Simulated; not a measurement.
# Tm2N: a trial structure relaxed, part 2 of 2

The task: take a trial cell of Tm2N to zero force and stress.

DFT PBE, scalar-relativistic, plane waves, PAW; 4f electrons in the core of a trivalent norm-conserving potential. The steps go on from the part before.

### 4 Final relaxation

The end of the coarse run is made exact in the group found at a tolerance of 0.06 Å and reduced to its primitive cell.

The input, input.yaml:

```yaml
crystal:
  lattice:
    - [5.1385083215, 0.0, 0.0]
    - [0.0, 5.1385083215, 0.0]
    - [0.0, 0.0, 5.1385083215]
  atoms:
    - { symbol: Tm, position: [0.25, 0.75, 0.25] }
    - { symbol: Tm, position: [0.75, 0.25, 0.25] }
    - { symbol: Tm, position: [0.25, 0.25, 0.75] }
    - { symbol: Tm, position: [0.75, 0.75, 0.75] }
    - { symbol: "N", position: [0.0, 0.0, 0.0] }
    - { symbol: "N", position: [0.5, 0.5, 0.5] }
basis:
  ecutwfc: 690
kpoints:
  mp_grid: { grid: [8, 8, 8] }
hamiltonian:
  xc: pbe
  pseudopotentials:
    kind: paw
    paw: { Tm: "pseudopotentials/pbe/nc/lanthanide_3plus/Tm.nc.paw" }
scf:
  occupations: { method: gaussian, width: 0.1 }
output:
  forces: true
  stress: true
  eigenvalues: true
  write_density: true
  write_potential: true
  elf: true
  volumetric_format: npy
relax:
  adjacent_minimum: "off"
  f_tol: 0.01
  max_steps: 80
  cell: { stress_tol: 0.05 }
```

Command:

```
$ dft run input.yaml --threads 1 --pin off --max-ram 2560MiB --backend cpu --events-out ev --progress --plain --runs-dir out
```

The program printed, shortened:

```text
Warning: RAYON_NUM_THREADS=1 ignored (pool sized by the plan → 1); use --threads N
Tm: read from a norm-conserving record beside PAW files; such a site has no one-centre terms, and under a hybrid no exact exchange with its core (scaled_semilocal), whatever hamiltonian.pseudopotentials.frozen_core_exchange says
[...]
Pseudopotentials: kind: paw
Pseudopotential: Tm, nc, valence charge 11, recommended cutoff 680.284656 eV (normal), <dir>
Pseudopotential: N, paw, valence charge 5, recommended cutoff 420 eV (normal), N.paw
Functional definition: PBE
[...]
Crystal: 6 atoms, lattice volume = 135.679 Å³
Basis set: ecut = 690 eV, 5575 PW (Γ), exchange–correlation on 90×90×90 points (8 copies of the dense FFT grid, shifted against one another)
Bands: 33, of which v1, the nominal top of the filled ones, is band 27 counted from 1 (26 counted from 0)
Symmetry: 48 space group operations
[...]
--- Stress (GPa, compression-positive) ---
       -0.043940       0.000000      -0.000000
        0.000000      -0.043940      -0.000000
       -0.000000      -0.000000      -0.043940
  P = ⅓ Tr σ = -0.0439 GPa (-0.439 kbar)
--- Band table (eV; the first three rows and the last of 35) ---
[...]
--- Relaxed structure (2 steps of the walk, 2 accepted, 1 SCFs on fresh bases) ---
  F+E_penalty+E_count = -5764.25801726 eV   max|allowed force component| = 2.698e-17 eV/Å   (the final SCF, on the basis selected at the relaxed cell)
  cell:  # Å, volume = 135.8764 Å³
    - [5.141004240138874, -8.024708101613482e-36, 8.024708101613482e-36]
    - [-3.209883240645393e-35, 5.141004240138874, -2.0061770254033706e-36]
    - [0.0, -2.0061770254033706e-36, 5.141004240138874]
  atoms:
    - { symbol: Tm, position: [0.25, 0.75, 0.25] }
    - { symbol: Tm, position: [0.75, 0.25, 0.25] }
    - { symbol: Tm, position: [0.25, 0.25, 0.75] }
    - { symbol: Tm, position: [0.75, 0.75, 0.75] }
    - { symbol: N, position: [3.0664246770658146e-36, 1.6836867590255266e-36, 8.13375245906052e-39] }
    - { symbol: N, position: [0.5, 0.5, 0.5] }
```

It took 2.6 min on 1 thread of AMD EPYC (Zen 3), shared host; peak memory 0.58 GiB.

Relaxation path:

```
step  E - E(step 1) (eV/cell)  largest force component (eV/Å)  pressure (GPa)  volume (Å³)
   1                   0.0000                          0.0000            0.07       135.68
   2                   0.0003                          0.0000           -0.05       135.88
   3                   0.0000                          0.0000           -0.04       135.88
```

Step 1 is the start. Step 3 repeats the geometry before it on a plane-wave basis chosen anew for that cell, so its energy need not be comparable with the rows above.

|  | before | after | change |
| --- | --- | --- | --- |
| a (Å) | 5.139 | 5.141 | 0.0 % |
| b (Å) | 5.139 | 5.141 | 0.0 % |
| c (Å) | 5.139 | 5.141 | 0.0 % |
| volume (Å³/atom) | 22.61 | 22.65 | +0.1 % |
| shortest distance (Å) | 2.225 | 2.226 | 0.0 % |
| space group (0.01 Å) | Pn-3m | Pn-3m | same |

The run keeps the 48 symmetry operations of the start, so it could not have lowered the symmetry.

Density in a lattice plane of the grid's cell (edges 5.14 and 5.14 Å, at 0.250 of the third edge), which holds Tm.

Ten even steps from ' ' (0.05 e/Å³) to '@' (3.29 e/Å³):
```
          ......                                
      ..::======::..                            
    ..--##@@@@@@##--..                          
    ::**@@@@%%@@@@**::                          
    --##@@##++##@@##--                          
    ::**@@@@%%@@@@**::                          
    ..--##@@@@@@##--..                          
      ..::======::..                            
          ......                                
                                                
                                  ......        
                              ..::======::..    
                            ..--##@@@@@@##--..  
                            ::**@@@@%%@@@@**::  
                            --##@@##++##@@##--  
                            ::**@@@@%%@@@@**::  
                            ..--##@@@@@@##--..  
                              ..::======::..    
                                  ......        
                                                
```
Columns run along the first of these edges and rows up along the second, over one cell in 24 and 20 even steps from the bottom left corner. Atoms in the plane (fractional): Tm at (0.75, 0.25), Tm at (0.25, 0.75).

ELF in the same plane.

Values, 12 rows by 12 columns:
```
0.24 0.12 0.42 0.65 0.51 0.18 0.21 0.31 0.16 0.11 0.19 0.32
0.08 0.42 0.84 0.71 0.84 0.51 0.08 0.16 0.18 0.16 0.20 0.19
0.06 0.65 0.71 0.13 0.71 0.65 0.06 0.11 0.16 0.15 0.16 0.11
0.08 0.51 0.84 0.71 0.84 0.42 0.08 0.19 0.20 0.16 0.18 0.16
0.21 0.18 0.51 0.65 0.42 0.12 0.24 0.32 0.19 0.11 0.16 0.31
0.40 0.21 0.08 0.06 0.08 0.24 0.40 0.24 0.08 0.06 0.08 0.21
0.21 0.31 0.16 0.11 0.19 0.32 0.24 0.12 0.42 0.65 0.51 0.18
0.08 0.16 0.18 0.16 0.20 0.19 0.08 0.42 0.84 0.71 0.84 0.51
0.06 0.11 0.16 0.15 0.16 0.11 0.06 0.65 0.71 0.13 0.71 0.65
0.08 0.19 0.20 0.16 0.18 0.16 0.08 0.51 0.84 0.71 0.84 0.42
0.24 0.32 0.19 0.11 0.16 0.31 0.21 0.18 0.51 0.65 0.42 0.12
0.40 0.24 0.08 0.06 0.08 0.21 0.40 0.21 0.08 0.06 0.08 0.24
```
Columns run along the first of these edges and rows up along the second, over one cell in 12 and 12 even steps from the bottom left corner. Atoms in the plane (fractional): Tm at (0.75, 0.25), Tm at (0.25, 0.75).

Both are smooth fields of the valence electrons: close to the nuclei they are not physical.

The highest ELF values outside the cores: 0.83 in the shell around N, 0.7 Å from N; 0.68 between the atoms, 2.2 Å from Tm.

### 5 Variant: occupations.method tetrahedron, preconditioner none, ecutwfc left out, width left out

The input, input.yaml:

```yaml
crystal:
  lattice:
    - [5.1410042401, 0.0, 0.0]
    - [0.0, 5.1410042401, 0.0]
    - [0.0, 0.0, 5.1410042401]
  atoms:
    - { symbol: Tm, position: [0.25, 0.75, 0.25] }
    - { symbol: Tm, position: [0.75, 0.25, 0.25] }
    - { symbol: Tm, position: [0.25, 0.25, 0.75] }
    - { symbol: Tm, position: [0.75, 0.75, 0.75] }
    - { symbol: "N", position: [0.0, 0.0, 0.0] }
    - { symbol: "N", position: [0.5, 0.5, 0.5] }
kpoints:
  mp_grid: { grid: [8, 8, 8] }
hamiltonian:
  xc: pbe
  pseudopotentials:
    kind: paw
    paw: { Tm: "pseudopotentials/pbe/nc/lanthanide_3plus/Tm.nc.paw" }
scf:
  occupations: { method: tetrahedron }
  mixing: { preconditioner: none }
output:
  forces: true
  eigenvalues: true
  stress: true
```

Command:

```
$ dft run input.yaml --threads 1 --pin off --max-ram 2560MiB --backend cpu --events-out ev --progress --plain --runs-dir out
```

The program printed, shortened:

```text
Warning: output.forces, output.stress, relax.cell or npt_langevin: where a Kohn–Sham band that disperses or a degenerate level is filled in part under the method tetrahedron, the forces or the stress that this run publishes need not agree with its energy (scf.occupations.method in the [...]
Warning: RAYON_NUM_THREADS=1 ignored (pool sized by the plan → 1); use --threads N
Tm: read from a norm-conserving record beside PAW files; such a site has no one-centre terms, and under a hybrid no exact exchange with its core (scaled_semilocal), whatever hamiltonian.pseudopotentials.frozen_core_exchange says
[...]
[... 4 set-up lines as earlier in the session ...]
[...]
Crystal: 6 atoms, lattice volume = 135.876 Å³
Basis set: ecut = 680.284656 eV, 5449 PW (Γ), exchange–correlation on 90×90×90 points (8 copies of the dense FFT grid, shifted against one another)
[...]
SCF converged after 8 iterations
Stability not checked: this state was not tested for a lower state beside it, because cold or Methfessel-Paxton smearing, or corrected tetrahedra, fill the levels in a way that the test cannot read (fill_not_monotonic; see scf.lower_state_search)
Free energy (F): -5764.245295 eV
[...]
E sigma→0 (E₀):  -5764.245295 eV
Entropy (-TS):   -0.000440 eV (-0.073 meV/atom)
Fermi energy:    9.702596 eV
[...]
--- Forces (eV/Å), atoms counted from 1 ---
  atom   1  Tm     0.00000000     0.00000000    -0.00000000
  atom   2  Tm     0.00000000    -0.00000000    -0.00000000
  atom   3  Tm     0.00000000    -0.00000000    -0.00000000
  atom   4  Tm     0.00000000    -0.00000000     0.00000000
  atom   5  N      0.00000000     0.00000000     0.00000000
  atom   6  N      0.00000000    -0.00000000     0.00000000
[...]
--- Stress (GPa, compression-positive) ---
       -0.090492       0.000000       0.000000
        0.000000      -0.090492       0.000000
        0.000000       0.000000      -0.090492
  P = ⅓ Tr σ = -0.0905 GPa (-0.905 kbar)
--- Band table (eV; the first three rows and the last of 35) ---
[...]
```

Wall time 43 s (1 thread of AMD EPYC (Zen 3), shared host); peak memory 0.55 GiB.

```
    run     ending        energy change  pressure (GPa)  gap (eV)  force (eV/Å)  cycles     time
 step 4  converged                    0             0.0      0.00          0.00       -  2.6 min
variant  converged  +0.3 meV/atom (σ→0)            -0.1      0.00          0.00       8     43 s
```

Changing the smearing, mixing and cutoff leaves the energy as it was (+0.3 meV/atom).

### 6 What came out

This closing draws on all 2 parts. Changes of volume or cell count from the first structure of part 1.

| quantity | value |
| --- | --- |
| symmetry at the end (tolerance 0.05 Å) | space group Pn-3m (No. 224) |
| conventional cell | a = 5.141 Å, b = 5.141 Å, c = 5.141 Å, α = 90.00°, β = 90.00°, γ = 90.00° |
| volume | 22.65 Å³/atom |
| energy over the elements (uncorrected; H, N, O, F and Cl as molecules) | -0.80 eV/atom |
| gap on the mesh | none (metal) |

The space group Pn-3m (No. 224) is kept, and the volume per atom grows by 12.2 % from the first guess. It lies below the elements, which doesn't yet make it stable: competing phases were not computed in this session. No finished test with a distortion of lower symmetry is shown, so the end may be a saddle point. Spin-orbit coupling is left out for Tm. The lanthanide's 4f electrons sit in the core of its potential, so it is trivalent by construction and shows no f bands or moments.

